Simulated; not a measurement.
# TiAl₂: energy over volume and cell shape, part 3 of 4

Aim: map the energy of TiAl₂ (Cmmm, No. 65; 6 atoms in the cell) over two coordinates, and find its wells, ridges and stiffness.

DFT LDA, scalar-relativistic, plane waves, PAW. The steps go on from the part before.

### Step 8. The run at (16.93 Å³, 0.923)

Input file input.yaml:

```yaml
crystal:
  lattice:
    - [2.0604099557, -6.3710089339, 0.0]
    - [2.0604099557, 6.3710089339, 0.0]
    - [0.0, 0.0, 3.8700712119]
  atoms:
    - { symbol: Ti, position: [0.6560576955, 0.3439423045, 0.0] }
    - { symbol: Ti, position: [0.3439423045, 0.6560576955, 0.0] }
    - { symbol: Al, position: [0.0, 0.0, 0.0] }
    - { symbol: Al, position: [0.8269820961, 0.1730179039, 0.5] }
    - { symbol: Al, position: [0.1730179039, 0.8269820961, 0.5] }
    - { symbol: Al, position: [0.5, 0.5, 0.5] }
basis:
  ecutwfc: 520.0
kpoints:
  mp_grid: { grid: [12, 12, 12] }
hamiltonian:
  xc: lda
  pseudopotentials: { kind: paw, paw: { folder: soft_1 } }
scf:
  occupations: { method: gaussian, width: 0.15 }
output:
  forces: true
  stress: true
  eigenvalues: true
```

Started as:

```
dft run input.yaml --threads 4 --pin off --max-ram 8192MiB --backend cpu --events-out ev --progress --plain --runs-dir out
```

The log of the run (excerpt; [...] marks lines left out):

```text
Warning: <dir> the record states the generating functional pbe (its physics header spells it `PBE`), which answers neither for hamiltonian.xc's functional nor for the lda family's — results may be inconsistent (PPs are generated against a specific XC)
[...]
Warning: RAYON_NUM_THREADS=4 ignored (pool sized by the plan → 4); use --threads N
[...]
Pseudopotentials: kind: paw
Pseudopotential: Ti, paw, valence charge 12, recommended cutoff 420 eV (normal), <dir>
Pseudopotential: Al, paw, valence charge 3, recommended cutoff 420 eV (normal), <dir>
Functional definition: SPW92
[...]
  atom   1  Ti     0.00000000     0.22752649     0.00000000
  atom   2  Ti    -0.00000000    -0.22752649    -0.00000000
  atom   3  Al     0.00000000     0.00000000     0.00000000
  atom   4  Al     0.00000000     0.18001010     0.00000000
  atom   5  Al    -0.00000000    -0.18001010    -0.00000000
  atom   6  Al    -0.00000000     0.00000000     0.00000000
[...]
--- Stress (GPa, compression-positive) ---
      -13.258728      -0.000000       0.000000
       -0.000000     -13.762421      -0.000000
        0.000000      -0.000000      -5.472249
  P = ⅓ Tr σ = -10.8311 GPa (-108.311 kbar)
--- Band table (eV; the first three rows and the last of 301) ---
[... band rows left out ...]
[...]
```

Wall time 17 s (4 threads of Arm Neoverse V1, shared host); peak memory 0.97 GiB.

Energy on the map's scale: 93 meV/atom.

### Step 9. Point (15.72 Å³, 0.923)

input.yaml, as its differences from that of step 8:

```diff
@@ -2,5 +2,5 @@
   lattice:
-    - [2.0604099557, -6.3710089339, 0.0]
-    - [2.0604099557, 6.3710089339, 0.0]
-    - [0.0, 0.0, 3.8700712119]
+    - [2.0101602121, -6.2156313284, 0.0]
+    - [2.0101602121, 6.2156313284, 0.0]
+    - [0.0, 0.0, 3.7756870406]
   atoms:
```

Started as:

```
dft run input.yaml --threads 4 --pin off --max-ram 8192MiB --backend cpu --events-out ev --progress --plain --runs-dir out
```

The log of the run (excerpt; [...] marks lines left out):

```text
[...]
SCF converged after 7 iterations
Free energy (F): -6954.639540 eV
[...]
E sigma→0 (E₀):  -6954.621616 eV
Entropy (-TS):   -0.035849 eV (-5.975 meV/atom)
Fermi energy:    10.161224 eV
[...]
--- Forces (eV/Å), atoms counted from 1 ---
  atom   1  Ti    -0.00000000     0.18232842     0.00000000
  atom   2  Ti     0.00000000    -0.18232842    -0.00000000
  atom   3  Al    -0.00000000     0.00000000     0.00000000
  atom   4  Al     0.00000000     0.11852941     0.00000000
  atom   5  Al    -0.00000000    -0.11852941    -0.00000000
  atom   6  Al     0.00000000     0.00000000    -0.00000000
[...]
--- Stress (GPa, compression-positive) ---
       -7.038093      -0.000000       0.000000
       -0.000000      -7.722707      -0.000000
        0.000000      -0.000000       1.731400
  P = ⅓ Tr σ = -4.3431 GPa (-43.431 kbar)
--- Band table (eV; the first three rows and the last of 301) ---
[... band rows left out ...]
[...]
```

Wall time 15 s (4 threads of Arm Neoverse V1, shared host); peak memory 0.93 GiB.

Energy on the map's scale: 34 meV/atom.

### Step 10. The run at (15.12 Å³, 1.083)

input.yaml, as its differences from that of step 9:

```diff
@@ -2,5 +2,5 @@
   lattice:
-    - [2.0101602121, -6.2156313284, 0.0]
-    - [2.0101602121, 6.2156313284, 0.0]
-    - [0.0, 0.0, 3.7756870406]
+    - [1.8807909367, -5.8156076307, 0.0]
+    - [1.8807909367, 5.8156076307, 0.0]
+    - [0.0, 0.0, 4.1469906354]
   atoms:
```

Started as:

```
dft run input.yaml --threads 4 --pin off --max-ram 8192MiB --backend cpu --events-out ev --progress --plain --runs-dir out
```

The log of the run (excerpt; [...] marks lines left out):

```text
[...]
SCF converged after 7 iterations
Free energy (F): -6954.661836 eV
[...]
E sigma→0 (E₀):  -6954.648271 eV
Entropy (-TS):   -0.027131 eV (-4.522 meV/atom)
Fermi energy:    10.645739 eV
[...]
--- Forces (eV/Å), atoms counted from 1 ---
  atom   1  Ti     0.00000000    -0.33963450     0.00000000
  atom   2  Ti     0.00000000     0.33963450     0.00000000
  atom   3  Al     0.00000000     0.00000000     0.00000000
  atom   4  Al     0.00000000    -0.09552233     0.00000000
  atom   5  Al     0.00000000     0.09552233     0.00000000
  atom   6  Al     0.00000000     0.00000000     0.00000000
[...]
--- Stress (GPa, compression-positive) ---
        4.316730       0.000000       0.000000
        0.000000       4.975412       0.000000
        0.000000       0.000000      -7.408639
  P = ⅓ Tr σ = 0.6278 GPa (6.278 kbar)
--- Band table (eV; the first three rows and the last of 301) ---
[... band rows left out ...]
[...]
```

It took 16 s on 4 threads of Arm Neoverse V1, shared host; peak memory 0.9 GiB.

On the map this point reads 30 meV/atom.

### Step 11. Point (16.93 Å³, 0.948)

input.yaml, as its differences from that of step 10:

```diff
@@ -2,5 +2,5 @@
   lattice:
-    - [1.8807909367, -5.8156076307, 0.0]
-    - [1.8807909367, 5.8156076307, 0.0]
-    - [0.0, 0.0, 4.1469906354]
+    - [2.0421364679, -6.3145053466, 0.0]
+    - [2.0421364679, 6.3145053466, 0.0]
+    - [0.0, 0.0, 3.9396415934]
   atoms:
@@ -25 +25,5 @@
   eigenvalues: true
+  write_density: true
+  write_potential: true
+  elf: true
+  volumetric_format: npy
```

Started as:

```
dft run input.yaml --threads 4 --pin off --max-ram 8192MiB --backend cpu --events-out ev --progress --plain --runs-dir out
```

The log of the run:

```text
[... 35 lines left out ...]
SCF 1 converged in 8 iterations: F = -6954.364371 eV  dr2 = 3.01e-9
SCF converged after 8 iterations
Free energy (F): -6954.364371 eV
Harris-Foulkes:  -6954.364371 eV  (|F-HF|=2.04e-9)
Internal energy: -6954.328393 eV  (E = F + TS)
E sigma→0 (E₀):  -6954.346382 eV
Entropy (-TS):   -0.035979 eV (-5.996 meV/atom)
Fermi energy:    9.270125 eV
--- Per-component energies (eV) ---
  E_band       = -351.150443
  E_kinetic    = 648.216237
  E_local      = -2523.747269  (includes V_loc(G=0)·N_el)
  E_nonlocal   = 173.429488
  E_hartree    = 1060.435907
  E_xc         = -378.229926
  E_vxc        = -405.963866  (∫ρ·V_xc dr)
  E_paw        = -3768.440875  (= ΣΔE_a)
  E_vpaw       = -363.958161  (= ΣTr[D̂ρ^β])
  E_aug_tail   = -0.000053  (compensation charges beyond the density's cutoff)
  E_ewald      = -2166.866669
  E_core_change = 0.874768  (= ΣΔE_core)
  E_smearing   = -0.035979  (= −TS)
  E_closure    = -0.000000  (closes the sum)
  Σ components = -6954.364371   (vs F -6954.364371, Δ=0.00e0)
--- Forces (eV/Å), atoms counted from 1 ---
  atom   1  Ti     0.00000000     0.19686643     0.00000000
  atom   2  Ti     0.00000000    -0.19686643     0.00000000
  atom   3  Al     0.00000000     0.00000000     0.00000000
  atom   4  Al     0.00000000     0.15929958     0.00000000
  atom   5  Al     0.00000000    -0.15929958     0.00000000
  atom   6  Al     0.00000000     0.00000000     0.00000000
  max |Σ_I F_I| component: 2.78e-17 eV/Å
--- Stress (GPa, compression-positive) ---
      -12.678553       0.000000       0.000000
        0.000000     -13.008038       0.000000
        0.000000       0.000000      -7.088736
  P = ⅓ Tr σ = -10.9251 GPa (-109.251 kbar)
--- Band table (eV; the first three rows and the last of 301) ---
  k-point 0: bands = ["-47.0006", "-46.9829", "-23.6183", "-23.6031", "-23.6019", "-23.5976", "-23.5371", "-23.4970", "-0.3745", "3.3138", "3.4473", "7.2677", "7.5027", "7.6456", "7.9127", "8.6132", "8.7098", "8.9465", "9.6524", "9.9039", "9.9378", "10.0100", "10.1723", "12.0748"]
  k-point 1: bands = ["-47.0006", "-46.9828", "-23.6197", "-23.6029", "-23.6018", "-23.5988", "-23.5370", "-23.4969", "-0.3066", "3.3526", "3.5110", "6.7878", "7.5392", "7.6542", "7.9183", "8.5414", "8.6830", "9.1758", "9.4054", "9.8095", "10.0417", "10.0905", "10.3475", "12.1361"]
  k-point 2: bands = ["-47.0004", "-46.9827", "-23.6235", "-23.6025", "-23.6021", "-23.6015", "-23.5367", "-23.4967", "-0.1043", "3.4623", "3.6997", "5.8713", "7.6293", "7.6460", "7.8308", "8.3333", "8.6253", "9.2590", "9.5516", "9.6224", "9.8841", "10.1054", "10.9705", "11.9992"]
  k-point 300: bands = ["-46.9993", "-46.9825", "-23.6377", "-23.6166", "-23.6010", "-23.5909", "-23.5350", "-23.5055", "2.1093", "2.6944", "2.8370", "4.6725", "7.1534", "7.2965", "7.3042", "8.4797", "9.1329", "9.7037", "10.2204", "10.5139", "10.7024", "10.7587", "10.7805", "11.1175"]
```

Run time: 26 s. Hardware: 4 threads of Arm Neoverse V1, shared host; peak memory 0.96 GiB.

Axes a, b and c in the maps are those of this run's conventional cell (a, b, c = 4.084, 12.629, 3.940 Å).

Density in a lattice plane of the grid's cell (edges 12.63 and 3.94 Å, at 0.000 of the third edge), which holds Ti and Al.

Values in e/Å³, 6 rows by 12 columns:
```
 0.14  0.20  0.18  0.18  2.39  0.27  0.19  0.27  2.39  0.18  0.18  0.20
 0.13  0.18  0.17  0.20  0.15  0.21  0.17  0.21  0.15  0.20  0.17  0.18
 0.09  0.16  0.05  0.19  0.13  0.22  0.05  0.22  0.13  0.19  0.05  0.16
 0.13  0.18  0.17  0.20  0.15  0.21  0.17  0.21  0.15  0.20  0.17  0.18
 0.14  0.20  0.18  0.18  2.39  0.27  0.19  0.27  2.39  0.18  0.18  0.20
 0.05  0.21  0.13  0.19 11.26  0.58  0.14  0.58 11.26  0.19  0.13  0.21
```
Columns run along the first of these edges and rows up along the second, over one cell in 12 and 6 even steps from the bottom left corner. Atoms in the plane (fractional): Ti at (0.34, 0.00), Ti at (0.66, 0.00), Al at (0.00, 0.00), Al at (0.17, 0.50), Al at (0.83, 0.50), Al at (0.50, 0.50).

ELF in the same plane.

Ten even steps from ' ' (0.04) to '@' (1.00):
```
..==**++****::::++==..==++==..==++::::****++**==
::--++++::==++::  ::++==::==++::  ::++==::++++--
  ..--  ##  ==----++**  @@  **++----==  ##  --..
::--++++::==++::  ::++==::==++::  ::++==::++++--
..==**++****::::++==..==++==..==++::::****++**==
@@  **====--  ++++**....--....**++++  --====**  
```
Columns run along the first of these edges and rows up along the second, over one cell in 24 and 6 even steps from the bottom left corner. Atoms in the plane (fractional): Ti at (0.34, 0.00), Ti at (0.66, 0.00), Al at (0.00, 0.00), Al at (0.17, 0.50), Al at (0.83, 0.50), Al at (0.50, 0.50).

Both are smooth fields of the valence electrons: close to the nuclei they are not physical.

Maxima of ELF outside the ion cores: 0.73 on the Al–Al line, 1.2 Å from Al; 0.72 beside Al, off the lines to its neighbours, 1.1 Å from Al.

Energy on the map's scale: 80 meV/atom.

### Step 12. Point (15.12 Å³, 1.027)

input.yaml, as its differences from that of step 11:

```diff
@@ -2,5 +2,5 @@
   lattice:
-    - [2.0421364679, -6.3145053466, 0.0]
-    - [2.0421364679, 6.3145053466, 0.0]
-    - [0.0, 0.0, 3.9396415934]
+    - [1.9146052794, -5.920165211, 0.0]
+    - [1.9146052794, 5.920165211, 0.0]
+    - [0.0, 0.0, 4.0018020009]
   atoms:
@@ -25,5 +25 @@
   eigenvalues: true
-  write_density: true
-  write_potential: true
-  elf: true
-  volumetric_format: npy
```

Started as:

```
dft run input.yaml --threads 4 --pin off --max-ram 8192MiB --backend cpu --events-out ev --progress --plain --runs-dir out
```

The log of the run (excerpt; [...] marks lines left out):

```text
Warning: <dir> the record states the generating functional pbe (its physics header spells it `PBE`), which answers neither for hamiltonian.xc's functional nor for the lda family's — results may be inconsistent (PPs are generated against a specific XC)
[...]
Warning: RAYON_NUM_THREADS=4 ignored (pool sized by the plan → 4); use --threads N
[...]
[... 4 set-up lines as earlier in the session ...]
[...]
  atom   1  Ti    -0.00000000    -0.10281336     0.00000000
  atom   2  Ti     0.00000000     0.10281336    -0.00000000
  atom   3  Al     0.00000000     0.00000000     0.00000000
  atom   4  Al     0.00000000    -0.03351360     0.00000000
  atom   5  Al    -0.00000000     0.03351360    -0.00000000
  atom   6  Al     0.00000000     0.00000000     0.00000000
[...]
--- Stress (GPa, compression-positive) ---
        1.345143      -0.000000       0.000000
       -0.000000       1.560977      -0.000000
        0.000000      -0.000000      -2.537825
  P = ⅓ Tr σ = 0.1228 GPa (1.228 kbar)
--- Band table (eV; the first three rows and the last of 301) ---
[... band rows left out ...]
[...]
```

Wall time 14 s (4 threads of Arm Neoverse V1, shared host); peak memory 0.9 GiB.

Energy on the map's scale: 3.4 meV/atom.

### Step 13. Grid point (15.12 Å³, 0.974)

input.yaml, as its differences from that of step 12:

```diff
@@ -2,5 +2,5 @@
   lattice:
-    - [1.9146052794, -5.920165211, 0.0]
-    - [1.9146052794, 5.920165211, 0.0]
-    - [0.0, 0.0, 4.0018020009]
+    - [1.9490514646, -6.0266765161, 0.0]
+    - [1.9490514646, 6.0266765161, 0.0]
+    - [0.0, 0.0, 3.8616017952]
   atoms:
@@ -25 +25,5 @@
   eigenvalues: true
+  write_density: true
+  write_potential: true
+  elf: true
+  volumetric_format: npy
```

Started as:

```
dft run input.yaml --threads 4 --pin off --max-ram 8192MiB --backend cpu --events-out ev --progress --plain --runs-dir out
```

The log of the run:

```text
Warning: <dir> the record states the generating functional pbe (its physics header spells it `PBE`), which answers neither for hamiltonian.xc's functional nor for the lda family's — results may be inconsistent (PPs are generated against a specific XC)
Warning: <dir> the record states the generating functional pbe (its physics header spells it `PBE`), which answers neither for hamiltonian.xc's functional nor for the lda family's — results may be inconsistent (PPs are generated against a specific XC)
Warning: RAYON_NUM_THREADS=4 ignored (pool sized by the plan → 4); use --threads N
[... 7 set-up lines as earlier in the session ...]
Crystal: 6 atoms, lattice volume = 90.719 Å³
Basis set: ecut = 520 eV, 2443 PW (Γ)
Bands: 24, of which v1, the nominal top of the filled ones, is band 18 counted from 1 (17 counted from 0)
[... 2 set-up lines as earlier in the session ...]
k-points: 301 of 1728
[... 10 set-up lines as earlier in the session ...]
SCF iter   1: F=—  HF=-6955.537011 eV  |F-HF|=—  |Δ(HF+E_count)|=         —  Δρ=3.41e-2  dr2=1.46e0  ethr=3.10e-3  ⟨swp⟩=5.9  Hψ=32331  notcnv=0
preconditioner: auto → Kerker (q_TF=auto, 2.339 Å⁻¹)  [metal: Δε(μ)=0.000 eV  Ē_g=4.919 eV  σ=0.150 eV  W_gap=0.00  n_scr=18 (ndim 8)  ℏωp=17.4 eV  f_vac=0.000  D(μ)=2.52/eV (n_scr^D=14)]
SCF iter   2: F=—  HF=-6955.102282 eV  |F-HF|=—  |Δ(HF+E_count)|=   4.35e-1  Δρ=2.01e-2  dr2=6.51e-1  ethr=3.10e-3  ⟨swp⟩=2.0  Hψ=11033  notcnv=0  defer=258
SCF iter   3: F=—  HF=-6954.832734 eV  |F-HF|=—  |Δ(HF+E_count)|=   2.70e-1  Δρ=3.71e-3  dr2=1.52e-2  ethr=1.81e-3  ⟨swp⟩=2.0  Hψ=11191  notcnv=0  defer=258
SCF iter   4: F=—  HF=-6954.826562 eV  |F-HF|=—  |Δ(HF+E_count)|=   6.17e-3  Δρ=9.79e-4  dr2=5.43e-4  ethr=4.23e-5  ⟨swp⟩=2.2  Hψ=11753  notcnv=0  defer=247
SCF iter   5: F=—  HF=-6954.826413 eV  |F-HF|=—  |Δ(HF+E_count)|=   1.49e-4  Δρ=1.97e-4  dr2=4.20e-5  ethr=1.51e-6  ⟨swp⟩=2.4  Hψ=9909  notcnv=0  defer=246
SCF iter   6: F=—  HF=-6954.826381 eV  |F-HF|=—  |Δ(HF+E_count)|=   3.16e-5  Δρ=3.12e-5  dr2=7.07e-7  ethr=1.17e-7  ⟨swp⟩=2.1  Hψ=9201  notcnv=0  defer=243
SCF iter   7: F=-6954.826381 eV  HF=-6954.826381 eV  |F-HF|=3.25e-8  |Δ(HF+E_count)|=   9.86e-8  Δρ=7.03e-6  dr2=4.24e-8  ethr=2.78e-10  ⟨swp⟩=11.5  Hψ=46855  notcnv=0
SCF 1 converged in 7 iterations: F = -6954.826381 eV  dr2 = 4.24e-8
SCF converged after 7 iterations
Free energy (F): -6954.826381 eV
Harris-Foulkes:  -6954.826381 eV  (|F-HF|=3.25e-8)
Internal energy: -6954.796514 eV  (E = F + TS)
E sigma→0 (E₀):  -6954.811448 eV
Entropy (-TS):   -0.029867 eV (-4.978 meV/atom)
Fermi energy:    10.624971 eV
--- Per-component energies (eV) ---
  E_band       = -302.177654
  E_kinetic    = 660.464110
  E_local      = -2418.954276  (includes V_loc(G=0)·N_el)
  E_nonlocal   = 176.134032
  E_hartree    = 1029.802944
  E_xc         = -383.668053
  E_vxc        = -412.851348  (∫ρ·V_xc dr)
  E_paw        = -3770.465253  (= ΣΔE_a)
  E_vpaw       = -366.565863  (= ΣTr[D̂ρ^β])
  E_aug_tail   = -0.000045  (compensation charges beyond the density's cutoff)
  E_ewald      = -2248.984740
  E_core_change = 0.874768  (= ΣΔE_core)
  E_smearing   = -0.029867  (= −TS)
  E_closure    = 0.000000  (closes the sum)
  Σ components = -6954.826381   (vs F -6954.826381, Δ=0.00e0)
--- Forces (eV/Å), atoms counted from 1 ---
  atom   1  Ti    -0.00000000     0.06616460     0.00000000
  atom   2  Ti     0.00000000    -0.06616460    -0.00000000
  atom   3  Al     0.00000000    -0.00000000     0.00000000
  atom   4  Al    -0.00000000     0.01759870     0.00000000
  atom   5  Al     0.00000000    -0.01759870    -0.00000000
  atom   6  Al     0.00000000    -0.00000000     0.00000000
  max |Σ_I F_I| component: 1.39e-17 eV/Å
--- Stress (GPa, compression-positive) ---
       -1.104561       0.000000       0.000000
        0.000000      -1.351168      -0.000000
        0.000000      -0.000000       2.310224
  P = ⅓ Tr σ = -0.0485 GPa (-0.485 kbar)
--- Band table (eV; the first three rows and the last of 301) ---
  k-point 0: bands = ["-45.3705", "-45.3382", "-22.0371", "-22.0254", "-22.0035", "-22.0018", "-21.9007", "-21.8533", "0.4001", "4.4580", "4.5255", "8.4143", "8.8011", "8.8653", "8.9540", "10.0050", "10.0279", "10.1308", "11.0096", "11.2737", "11.4620", "11.5880", "11.6360", "13.7662"]
  k-point 1: bands = ["-45.3704", "-45.3381", "-22.0391", "-22.0252", "-22.0035", "-22.0034", "-21.9006", "-21.8532", "0.4716", "4.4939", "4.5920", "7.8467", "8.8032", "8.9002", "9.0653", "9.9279", "9.9808", "10.4097", "10.7594", "11.1779", "11.5485", "11.6265", "11.8892", "13.8891"]
  k-point 2: bands = ["-45.3701", "-45.3379", "-22.0445", "-22.0245", "-22.0079", "-22.0030", "-21.9003", "-21.8529", "0.6844", "4.5937", "4.7886", "6.8849", "8.7594", "8.9960", "9.0022", "9.6900", "9.9905", "10.6002", "10.8508", "11.0009", "11.3264", "11.7030", "12.5815", "13.7966"]
  k-point 300: bands = ["-45.3683", "-45.3380", "-22.0643", "-22.0286", "-22.0038", "-22.0027", "-21.8976", "-21.8699", "2.9592", "3.6670", "3.8614", "5.7471", "8.3347", "8.4120", "8.5163", "9.7422", "10.5674", "11.4146", "11.6990", "12.0008", "12.2734", "12.3817", "12.3823", "12.8325"]
```

It took 18 s on 4 threads of Arm Neoverse V1, shared host; peak memory 0.91 GiB.

The maps below are laid out on this run's own conventional cell (a, b, c = 3.898, 12.053, 3.862 Å).

Density in a lattice plane of the grid's cell (edges 12.05 and 3.86 Å, at 0.000 of the third edge), which holds Ti and Al.

Values in e/Å³, 6 rows by 12 columns:
```
 0.14  0.23  0.20  0.21  2.58  0.32  0.22  0.32  2.58  0.21  0.20  0.23
 0.15  0.20  0.17  0.22  0.18  0.23  0.18  0.23  0.18  0.22  0.17  0.20
 0.10  0.18  0.05  0.21  0.15  0.24  0.05  0.24  0.15  0.21  0.05  0.18
 0.15  0.20  0.17  0.22  0.18  0.23  0.18  0.23  0.18  0.22  0.17  0.20
 0.14  0.23  0.20  0.21  2.58  0.32  0.22  0.32  2.58  0.21  0.20  0.23
 0.05  0.23  0.15  0.24 11.42  0.70  0.17  0.70 11.42  0.24  0.15  0.23
```
Columns run along the first of these edges and rows up along the second, over one cell in 12 and 6 even steps from the bottom left corner. Atoms in the plane (fractional): Ti at (0.34, 0.00), Ti at (0.66, 0.00), Al at (0.00, 0.00), Al at (0.17, 0.50), Al at (0.83, 0.50), Al at (0.50, 0.50).

ELF in the same plane.

Ten even steps from '0' (0.04) to '9' (0.97):
```
146666226414641462266664
235524521254245212542553
123060444560906544406032
235524521254245212542553
146666226414641462266664
906544065621312656044560
```
Columns run along the first of these edges and rows up along the second, over one cell in 24 and 6 even steps from the bottom left corner. Atoms in the plane (fractional): Ti at (0.34, 0.00), Ti at (0.66, 0.00), Al at (0.00, 0.00), Al at (0.17, 0.50), Al at (0.83, 0.50), Al at (0.50, 0.50).

Both are smooth fields of the valence electrons: close to the nuclei they are not physical.

Maxima of ELF outside the ion cores: 0.74 on the Al–Al line, 1.1 Å from Al; 0.71 beside Al, off the lines to its neighbours, 1.1 Å from Al.

On the map this point reads 2.9 meV/atom.

### Step 14. Point (16.33 Å³, 1.027)

input.yaml, as its differences from that of step 13:

```diff
@@ -2,5 +2,5 @@
   lattice:
-    - [1.9490514646, -6.0266765161, 0.0]
-    - [1.9490514646, 6.0266765161, 0.0]
-    - [0.0, 0.0, 3.8616017952]
+    - [1.9643399148, -6.0739500468, 0.0]
+    - [1.9643399148, 6.0739500468, 0.0]
+    - [0.0, 0.0, 4.1057545836]
   atoms:
@@ -25,5 +25 @@
   eigenvalues: true
-  write_density: true
-  write_potential: true
-  elf: true
-  volumetric_format: npy
```

Started as:

```
dft run input.yaml --threads 4 --pin off --max-ram 8192MiB --backend cpu --events-out ev --progress --plain --runs-dir out
```

The log of the run (excerpt; [...] marks lines left out):

```text
[...]
SCF converged after 7 iterations
Free energy (F): -6954.634810 eV
[...]
E sigma→0 (E₀):  -6954.619801 eV
Entropy (-TS):   -0.030017 eV (-5.003 meV/atom)
Fermi energy:    9.698086 eV
[...]
--- Forces (eV/Å), atoms counted from 1 ---
  atom   1  Ti     0.00000000    -0.02241286     0.00000000
  atom   2  Ti     0.00000000     0.02241286     0.00000000
  atom   3  Al     0.00000000     0.00000000     0.00000000
  atom   4  Al     0.00000000     0.06645735     0.00000000
  atom   5  Al     0.00000000    -0.06645735     0.00000000
  atom   6  Al    -0.00000000     0.00000000     0.00000000
[...]
--- Stress (GPa, compression-positive) ---
       -6.948105       0.000000       0.000000
        0.000000      -6.825356       0.000000
        0.000000       0.000000      -9.955011
  P = ⅓ Tr σ = -7.9095 GPa (-79.095 kbar)
--- Band table (eV; the first three rows and the last of 301) ---
[... band rows left out ...]
[...]
```

It took 13 s on 4 threads of Arm Neoverse V1, shared host; peak memory 0.95 GiB.

That is 35 meV/atom from the zero.

[end of part 3 of 4]
